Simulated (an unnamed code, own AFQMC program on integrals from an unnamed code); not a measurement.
# The iron atom (septet): AFQMC on the coupled-cluster ladder, def2-TZVPP

How near does AFQMC come to the top of the ladder for the iron atom (septet)?

The runs use the unnamed code, Gaussian basis, and an in-house AFQMC program on its integrals; all values are calculated; def2-TZVPP, frozen cores.

Plan: PBE (unrestricted); r2SCAN (unrestricted); PBE0 (unrestricted); CCSD(T) on UHF; B3LYP (unrestricted); wB97M-V (unrestricted); B2PLYP (unrestricted); CCSDT(Q) on UHF; Phaseless AFQMC, CISD trial on UHF.

9 further runs of the same task are left out: 1 that didn't finish, 8 set aside as unsound or not needed.

## Step 1: The atom

A free atom, in its lowest state of this spin that the program finds.

1 atom, charge 0, spin multiplicity 7.

## Step 2: PBE (unrestricted)

Input file in.yaml:

```yaml
crystal:
  periodic: [false, false, false]
  atoms:
    - {symbol: Fe, position_ang: [0.000000, 0.000000, 0.000000]}
basis:
  gaussian: {orbitals: def2-TZVPP}
magnetization: {spin_polarized: true, initial_magnetization: 6}
hamiltonian: {xc: {name: PBE}}
output: {orbitals: {seedname: orbitals}}
```

Launch:

```
$ dft run in.yaml --threads 1 --pin off --events-out ev --progress --plain --max-ram 8192MiB --backend cpu
```

The program printed:

```text
Functional definition: PBE
  name "PBE"
  cite "Perdew, Burke & Ernzerhof, Phys. Rev. Lett. 77, 3865 (1996) doi:10.1103/PhysRevLett.77.3865"
  parent pbe
  parameter kappa = 0.804
  parameter beta = 0.06672455060314922
  exchange = pbe_x(kappa = kappa, mu = beta*pi^2/3)
  correlation = pbe_c(beta = beta)
471 factors; their error is unknown
mean field evaluation 1: about -34375.5126 eV, gradient 2.0e1 eV
mean field evaluation 2: about -34373.5283 eV, gradient 3.8e1 eV
mean field evaluation 4: about -34375.8239 eV, gradient 1.4e1 eV
mean field evaluation 8: about -34376.4564 eV, gradient 1.1e0 eV
mean field evaluation 16: about -34376.4451 eV, gradient 4.9e-4 eV
mean field evaluation 32: about -34376.1903 eV, gradient 2.1e-1 eV
mean field evaluation 64: about -34375.9812 eV, gradient 1.2e1 eV
mean field evaluation 96: about -34376.3901 eV, gradient 2.3e0 eV
mean field evaluation 128: about -34376.1686 eV, gradient 2.7e0 eV
mean field evaluation 160: about -34376.1962 eV, gradient 2.2e-1 eV
mean field evaluation 192: about -34376.4441 eV, gradient 1.6e0 eV
mean field -34376.44509569 eV, -1263.3110560754 hartree, gradient 3.5e-6 eV, S^2 12.000737; 11 other end points of the search recorded, 0 dependent functions left out
reference -34376.44512948 eV, -1263.3110573169 hartree; 16, 10 occupied and 48, 54 virtual orbitals, 471 factors
Total energy: -34376.44512948 eV, -1263.3110573169 hartree
```

Wall time 11 s (1 thread of AMD EPYC 7R13 (Zen 3), shared host); peak memory 1.6 GiB.

From the report: ⟨S²⟩ of the determinant 12.001 (pure septet: 12.00).

## Step 3: r2SCAN (unrestricted)

Changes to in.yaml since step 2:

```diff
@@ -7,3 +7,2 @@
 magnetization: {spin_polarized: true, initial_magnetization: 6}
-hamiltonian: {xc: {name: PBE}}
-output: {orbitals: {seedname: orbitals}}
+hamiltonian: {xc: {name: r2SCAN}}
```

Same command.

The program printed:

```text
Functional definition: r2SCAN
  name "r2SCAN"
  cite "Furness, Kaplan, Ning, Perdew & Sun, J. Phys. Chem. Lett. 11, 8208 (2020) doi:10.1021/acs.jpclett.0c02405"
  cite "Furness, Kaplan, Ning, Perdew & Sun, J. Phys. Chem. Lett. 11, 9248 (2020) doi:10.1021/acs.jpclett.0c03077"
  parent r2scan
  parameter k0 = 0.174
  parameter k1 = 0.065
  parameter a1 = 4.9479
  exchange = r2scan_x(k0 = k0, k1 = k1, a1 = a1)
  correlation = r2scan_c
471 factors; their error is unknown
mean field evaluation 1: about -34381.8552 eV, gradient 2.0e1 eV
mean field evaluation 2: about -34380.5865 eV, gradient 3.2e1 eV
mean field evaluation 4: about -34382.5820 eV, gradient 8.9e-2 eV
mean field evaluation 8: about -34382.5720 eV, gradient 3.4e-3 eV
mean field evaluation 16: about -34382.7872 eV, gradient 3.6e0 eV
mean field evaluation 32: about -34381.8552 eV, gradient 2.0e1 eV
mean field evaluation 64: about -34382.7496 eV, gradient 3.4e0 eV
mean field evaluation 96: about -34382.8204 eV, gradient 7.4e-4 eV
mean field evaluation 128: about -34382.5963 eV, gradient 6.8e-1 eV
mean field evaluation 160: about -34382.4274 eV, gradient 1.1e1 eV
mean field evaluation 192: about -34382.8204 eV, gradient 9.4e-4 eV
mean field -34382.82038227 eV, -1263.5453435356 hartree, gradient 1.6e-5 eV, S^2 12.001352; 12 other end points of the search recorded, 0 dependent functions left out
reference -34382.82039632 eV, -1263.5453440522 hartree; 16, 10 occupied and 48, 54 virtual orbitals, 471 factors
Total energy: -34382.82039632 eV, -1263.5453440522 hartree
```

Wall time 24 s (1 thread of AMD EPYC 7R13 (Zen 3), shared host); peak memory 1.6 GiB.

From the report: ⟨S²⟩ of the determinant 12.001 (pure septet: 12.00).

## Step 4: PBE0 (unrestricted)

Changes to in.yaml since step 3:

```diff
@@ -7,2 +7,3 @@
 magnetization: {spin_polarized: true, initial_magnetization: 6}
-hamiltonian: {xc: {name: r2SCAN}}
+hamiltonian: {xc: {name: PBE0}}
+output: {orbitals: {seedname: orbitals}}
```

Same command.

The program printed:

```text
Functional definition: PBE0
  name "PBE0"
  cite "Adamo & Barone, J. Chem. Phys. 110, 6158 (1999) doi:10.1063/1.478522"
  cite "Perdew, Burke & Ernzerhof, Phys. Rev. Lett. 77, 3865 (1996) doi:10.1103/PhysRevLett.77.3865"
  parent pbe
  parameter a = 0.25
  parameter kappa = 0.804
  parameter beta = 0.06672455060314922
  exchange = (1 - a)*pbe_x(kappa = kappa, mu = beta*pi^2/3) + a*exact_x
  correlation = pbe_c(beta = beta)
540 factors; their error is unknown
mean field evaluation 1: about -34376.5184 eV, gradient 1.7e1 eV
mean field evaluation 2: about -34376.3131 eV, gradient 2.0e1 eV
mean field evaluation 4: about -34377.0221 eV, gradient 4.4e-1 eV
mean field evaluation 8: about -34376.9755 eV, gradient 1.2e0 eV
mean field evaluation 16: about -34377.4683 eV, gradient 9.3e-3 eV
mean field evaluation 32: about -34377.1900 eV, gradient 5.3e0 eV
mean field -34377.46826277 eV, -1263.3486567718 hartree, gradient 2.3e-5 eV, S^2 12.001162; 4 other end points of the search recorded, 0 dependent functions left out
reference -34377.46828824 eV, -1263.3486577078 hartree; 16, 10 occupied and 48, 54 virtual orbitals, 540 factors
Total energy: -34377.46828824 eV, -1263.3486577078 hartree
```

Wall time 3.2 s (1 thread of AMD EPYC 7R13 (Zen 3), shared host); peak memory 1.6 GiB.

From the report: ⟨S²⟩ of the determinant 12.001 (pure septet: 12.00).

## Step 5: CCSD(T) on UHF

Changes to in.yaml since step 4:

```diff
@@ -7,3 +7,2 @@
 magnetization: {spin_polarized: true, initial_magnetization: 6}
-hamiltonian: {xc: {name: PBE0}}
-output: {orbitals: {seedname: orbitals}}
+correlation: {method: ccsd_t, electrons: outside_noble_gas, hamiltonian_folder: ham}
```

Launch:

```
$ dft run in.yaml --threads 1 --pin off --events-out ev --progress --plain --max-ram 24576MiB --backend cuda --devices 0, --max-vram 18GiB
```

The program printed:

```text
Functional definition: HF
  name "HF"
  cite "Fock, Z. Phys. 61, 126 (1930) doi:10.1007/BF01340294"
  parent pbe
  exchange = exact_x
  correlation = 0
451 factors; integrals over basis functions are off by at most 1.7e-4 eV
mean field evaluation 1: about -34346.1488 eV, gradient 2.6e1 eV
mean field evaluation 2: about -34346.1790 eV, gradient 2.6e1 eV
mean field evaluation 4: about -34348.9908 eV, gradient 2.3e0 eV
mean field evaluation 8: about -34349.2247 eV, gradient 1.5e0 eV
mean field evaluation 16: about -34350.6231 eV, gradient 2.1e-3 eV
mean field evaluation 32: about -34349.1133 eV, gradient 7.0e-1 eV
mean field evaluation 64: about -34349.1177 eV, gradient 3.5e0 eV
mean field evaluation 96: about -34349.5516 eV, gradient 4.9e0 eV
mean field evaluation 128: about -34349.5519 eV, gradient 4.9e0 eV
mean field evaluation 160: about -34350.5668 eV, gradient 1.5e0 eV
mean field evaluation 192: about -34342.1073 eV, gradient 3.4e1 eV
mean field evaluation 224: about -34350.7048 eV, gradient 1.7e-6 eV
mean field evaluation 256: about -34351.0253 eV, gradient 1.6e-4 eV
mean field evaluation 288: about -34351.0181 eV, gradient 3.2e0 eV
mean field evaluation 320: about -34350.7048 eV, gradient 3.7e-3 eV
mean field evaluation 352: about -34351.0243 eV, gradient 3.0e-1 eV
mean field evaluation 384: about -34350.7048 eV, gradient 4.0e-3 eV
mean field evaluation 416: about -34351.0253 eV, gradient 8.9e-2 eV
mean field evaluation 448: about -34336.7883 eV, gradient 3.0e1 eV
mean field evaluation 480: about -34350.7047 eV, gradient 1.4e-1 eV
mean field evaluation 512: about -34348.7321 eV, gradient 7.9e0 eV
mean field evaluation 544: about -34348.9831 eV, gradient 8.4e0 eV
mean field evaluation 576: about -34349.2552 eV, gradient 2.3e0 eV
mean field evaluation 608: about -34349.0650 eV, gradient 3.6e0 eV
mean field evaluation 640: about -34349.3732 eV, gradient 3.1e0 eV
mean field evaluation 672: about -34349.0997 eV, gradient 3.3e0 eV
mean field evaluation 704: about -34345.8201 eV, gradient 1.3e-3 eV
mean field evaluation 736: about -34345.8201 eV, gradient 1.7e-3 eV
mean field evaluation 768: about -34345.0039 eV, gradient 2.1e0 eV
mean field evaluation 800: about -34351.0515 eV, gradient 9.7e-1 eV
mean field evaluation 832: about -34351.0253 eV, gradient 2.2e-3 eV
mean field evaluation 864: about -34350.9377 eV, gradient 3.7e-1 eV
mean field evaluation 896: about -34350.6231 eV, gradient 4.3e-2 eV
mean field evaluation 928: about -34350.7048 eV, gradient 2.0e-2 eV
mean field evaluation 960: about -34350.6231 eV, gradient 4.6e-3 eV
mean field evaluation 992: about -34350.6248 eV, gradient 5.7e-2 eV
mean field evaluation 1024: about -34349.2603 eV, gradient 1.4e0 eV
mean field evaluation 1056: about -34349.1417 eV, gradient 3.6e0 eV
mean field evaluation 1088: about -34349.1418 eV, gradient 3.6e0 eV
mean field evaluation 1120: about -34349.1429 eV, gradient 7.1e-1 eV
mean field evaluation 1152: about -34349.3640 eV, gradient 3.0e0 eV
mean field evaluation 1184: about -34349.1409 eV, gradient 3.6e0 eV
mean field evaluation 1216: about -34349.1409 eV, gradient 3.6e0 eV
mean field evaluation 1248: about -34346.6723 eV, gradient 3.1e-1 eV
mean field evaluation 1280: about -34346.6734 eV, gradient 6.5e-2 eV
mean field evaluation 1312: about -34345.9280 eV, gradient 1.9e-2 eV
mean field evaluation 1344: about -34350.7503 eV, gradient 4.1e-1 eV
mean field evaluation 1376: about -34350.6965 eV, gradient 3.5e-1 eV
mean field evaluation 1408: about -34349.1983 eV, gradient 1.3e0 eV
mean field evaluation 1440: about -34349.5847 eV, gradient 6.0e0 eV
mean field evaluation 1472: about -34349.5847 eV, gradient 6.0e0 eV
mean field evaluation 1504: about -34349.0814 eV, gradient 7.8e-1 eV
mean field evaluation 1536: about -34349.2841 eV, gradient 2.3e0 eV
mean field evaluation 1568: about -34349.1408 eV, gradient 3.6e0 eV
mean field evaluation 1600: about -34348.5205 eV, gradient 1.2e1 eV
mean field -34351.02534821 eV, -1262.3768975854 hartree, gradient 2.8e-6 eV, S^2 12.002860; 16 other end points of the search recorded, 0 dependent functions left out
determinant -34351.02534821 eV, -1262.3768975854 hartree, with singles and doubles -34355.18927626 eV, -1262.5299191188 hartree
determinant -34350.70475525 eV, -1262.3651160115 hartree, with singles and doubles -34354.88595579 eV, -1262.5187722972 hartree
determinant -34350.62312998 eV, -1262.3621163383 hartree, with singles and doubles -34354.78484195 eV, -1262.5150564322 hartree
determinant -34351.02534821 eV, -1262.3768975854 hartree, with singles and doubles -34355.18484833 eV, -1262.5297563953 hartree
determinant -34350.70475525 eV, -1262.3651160115 hartree, with singles and doubles -34354.88663939 eV, -1262.5187974191 hartree
determinant -34350.62312998 eV, -1262.3621163383 hartree, with singles and doubles -34354.77957298 eV, -1262.5148628010 hartree
9 core orbitals not correlated: weight in the atoms' cores, before any rotation towards them, 1.000 or more for the frozen orbitals, at most 0.000 for the correlated occupied ones
reference -34351.02534821 eV, -1262.3768975854 hartree; 7, 1 occupied and 48, 54 virtual orbitals, 451 factors
second order -4.00786416 eV of doubles, -0.00000000 eV of singles
cycle   1  -4.15949996 eV  change    1.5e-7 eV  update   7.9e-6
perturbative correction -0.10818980 eV, -0.0039759016 hartree
Total energy: -34355.29303797 eV, -1262.5337322913 hartree
```

Wall time 39 s (1 × NVIDIA H100 80GB HBM3 with 1 thread of AMD EPYC 7R13 (Zen 3), shared host); peak host memory 1.6 GiB.

From the report: ⟨S²⟩ of the determinant 12.003 (pure septet: 12.00); correlation -4.2677 eV; T1 0.013; largest double amplitude 0.05.

This run also writes the integrals to the folder ham.

## Step 6: B3LYP (unrestricted)

Changes to in.yaml since step 5:

```diff
@@ -7,2 +7,2 @@
 magnetization: {spin_polarized: true, initial_magnetization: 6}
-correlation: {method: ccsd_t, electrons: outside_noble_gas, hamiltonian_folder: ham}
+hamiltonian: {xc: {name: B3LYP}}
```

Launch:

```
$ dft run in.yaml --threads 1 --pin off --events-out ev --progress --plain --max-ram 8192MiB --backend cpu
```

The program printed:

```text
Functional definition: B3LYP
  name "B3LYP"
  cite "Stephens, Devlin, Chabalowski & Frisch, J. Phys. Chem. 98, 11623 (1994) doi:10.1021/j100096a001"
  cite "Becke, Phys. Rev. A 38, 3098 (1988) doi:10.1103/PhysRevA.38.3098"
  cite "Lee, Yang & Parr, Phys. Rev. B 37, 785 (1988) doi:10.1103/PhysRevB.37.785"
  cite "Vosko, Wilk & Nusair, Can. J. Phys. 58, 1200 (1980) doi:10.1139/p80-159"
  parameter a0 = 0.2
  parameter ax = 0.72
  parameter ac = 0.81
  exchange = (1 - a0 - ax)*slater_x + ax*b88_x + a0*exact_x
  correlation = (1 - ac)*vwn_rpa_c + ac*lyp_c
530 factors; their error is unknown
mean field evaluation 1: about -34383.1717 eV, gradient 1.8e1 eV
mean field evaluation 2: about -34382.7421 eV, gradient 2.3e1 eV
mean field evaluation 4: about -34383.7094 eV, gradient 4.2e-1 eV
mean field evaluation 8: about -34383.6732 eV, gradient 1.1e0 eV
mean field evaluation 16: about -34384.1135 eV, gradient 2.3e-3 eV
mean field evaluation 32: about -34384.1135 eV, gradient 1.9e-3 eV
mean field evaluation 64: about -34383.8680 eV, gradient 4.5e0 eV
mean field -34384.11354927 eV, -1263.5928665463 hartree, gradient 2.4e-5 eV, S^2 12.002052; 6 other end points of the search recorded, 0 dependent functions left out
reference -34384.11371753 eV, -1263.5928727300 hartree; 16, 10 occupied and 48, 54 virtual orbitals, 530 factors
Total energy: -34384.11371753 eV, -1263.5928727300 hartree
```

Run time: 7 s. Hardware: 1 thread of AMD EPYC 7R13 (Zen 3), shared host; peak memory 1.6 GiB.

From the report: ⟨S²⟩ of the determinant 12.002 (pure septet: 12.00).

## Step 7: wB97M-V (unrestricted)

Changes to in.yaml since step 6:

```diff
@@ -7,2 +7,3 @@
 magnetization: {spin_polarized: true, initial_magnetization: 6}
-hamiltonian: {xc: {name: B3LYP}}
+hamiltonian: {xc: {name: wB97M-V}}
+output: {orbitals: {seedname: orbitals}}
```

Launched as before.

The program printed:

```text
Functional definition: wB97M-V
  name "wB97M-V"
  cite "Mardirossian & Head-Gordon, J. Chem. Phys. 144, 214110 (2016) doi:10.1063/1.4952647"
  cite "Becke, J. Chem. Phys. 107, 8554 (1997) doi:10.1063/1.475007"
  cite "Vydrov & Van Voorhis, J. Chem. Phys. 133, 244103 (2010) doi:10.1063/1.3521275"
  # Of w^i u^j: cxij and so on, Table III.
  parameter omega = 0.3/bohr
  parameter cx = 0.15
  parameter cx01 = 1.007
  parameter cx10 = 0.259
  parameter css00 = 0.443
  parameter css04 = -1.437
  parameter css10 = -4.535
  parameter css20 = -3.390
  parameter css43 = 4.278
  parameter cos00 = 1.000
  parameter cos10 = 1.358
  parameter cos20 = 2.924
  parameter cos21 = -8.812
  parameter cos60 = -1.390
  parameter cos61 = 9.142
  parameter b = 6.0
  parameter c = 0.01
  gx(w, u) = 1 - cx + cx01*u + cx10*w
  gss(w, u) = css00 + css04*u^4 + css10*w + css20*w^2 + css43*w^4*u^3
  gos(w, u) = cos00 + cos10*w + (cos20 + cos21*u)*w^2 + (cos60 + cos61*u)*w^6
  exchange = spin_sum(e_x_unif_sr(omega)*gx(b97_w, b97_u_x)) + cx*exact_x_sr(omega) + exact_x_lr(omega)
  correlation = spin_sum(e_c_pw_mod_same_spin*gss(b97_w, b97_u_same))
      + integral(e_c_pw_mod_opposite_spin*gos(b97_w_opposite, b97_u_opposite)) + vv10(b, c)
515 factors; their error is unknown
63 factors; integrals over basis functions are off by at most 1.1e-4 eV
mean field evaluation 1: about -34376.1205 eV, gradient 2.3e1 eV
mean field evaluation 2: about -34374.6365 eV, gradient 5.8e1 eV
mean field evaluation 4: about -34380.7250 eV, gradient 1.1e1 eV
mean field evaluation 8: about -34381.0948 eV, gradient 5.0e-2 eV
mean field evaluation 16: about -34381.0949 eV, gradient 8.9e-5 eV
mean field evaluation 32: about -34381.0025 eV, gradient 9.1e-1 eV
mean field -34381.09486290 eV, -1263.4819318686 hartree, gradient 2.4e-5 eV, S^2 12.001948; 4 other end points of the search recorded, 0 dependent functions left out
reference -34381.09489401 eV, -1263.4819330117 hartree; 16, 10 occupied and 48, 54 virtual orbitals, 515 factors
Total energy: -34381.09489401 eV, -1263.4819330117 hartree
```

Wall time 11 s (1 thread of AMD EPYC 7R13 (Zen 3), shared host); peak memory 1.6 GiB.

From the report: ⟨S²⟩ of the determinant 12.002 (pure septet: 12.00).

## Step 8: B2PLYP (unrestricted)

Changes to in.yaml since step 7:

```diff
@@ -7,3 +7,3 @@
 magnetization: {spin_polarized: true, initial_magnetization: 6}
-hamiltonian: {xc: {name: wB97M-V}}
-output: {orbitals: {seedname: orbitals}}
+hamiltonian: {xc: {name: B2PLYP}}
+correlation: {electrons: outside_noble_gas}
```

Same command.

The program printed:

```text
Functional definition: B2PLYP
  name "B2PLYP"
  cite "Grimme, J. Chem. Phys. 124, 034108 (2006) doi:10.1063/1.2148954"
  cite "Becke, Phys. Rev. A 38, 3098 (1988) doi:10.1103/PhysRevA.38.3098"
  cite "Lee, Yang & Parr, Phys. Rev. B 37, 785 (1988) doi:10.1103/PhysRevB.37.785"
  parameter a = 0.53
  parameter c = 0.27
  exchange = (1 - a)*b88_x + a*exact_x
  correlation = (1 - c)*lyp_c + c*(mp2_os + mp2_ss)
451 factors; integrals over basis functions are off by at most 1.7e-4 eV
mean field evaluation 1: about -34369.8605 eV, gradient 2.2e1 eV
mean field evaluation 2: about -34370.0933 eV, gradient 2.2e1 eV
mean field evaluation 4: about -34373.0971 eV, gradient 2.5e1 eV
mean field evaluation 8: about -34374.5215 eV, gradient 2.7e-1 eV
mean field evaluation 16: about -34374.5224 eV, gradient 2.8e-4 eV
mean field evaluation 32: about -34374.5224 eV, gradient 1.7e-6 eV
mean field evaluation 64: about -34374.3598 eV, gradient 6.6e-1 eV
mean field evaluation 96: about -34374.3296 eV, gradient 7.6e-1 eV
mean field evaluation 128: about -34374.5224 eV, gradient 1.5e-6 eV
mean field evaluation 160: about -34374.2378 eV, gradient 5.8e0 eV
mean field -34374.52242645 eV, -1263.2403992838 hartree, gradient 8.6e-6 eV, S^2 12.002713; 14 other end points of the search recorded, 0 dependent functions left out
9 core orbitals not correlated: weight in the atoms' cores, before any rotation towards them, 1.000 or more for the frozen orbitals, at most 0.000 for the correlated occupied ones
reference -34374.52253621 eV, -1263.2404033175 hartree; 7, 1 occupied and 48, 54 virtual orbitals, 451 factors
second order -4.76242176 eV of doubles, -0.00000000 eV of singles
Total energy: -34375.80839008 eV, -1263.2876575758 hartree
```

Wall time 12 s (1 thread of AMD EPYC 7R13 (Zen 3), shared host); peak memory 1.6 GiB.

From the report: ⟨S²⟩ of the determinant 12.003 (pure septet: 12.00).

(Continued in part 2 of 2.)
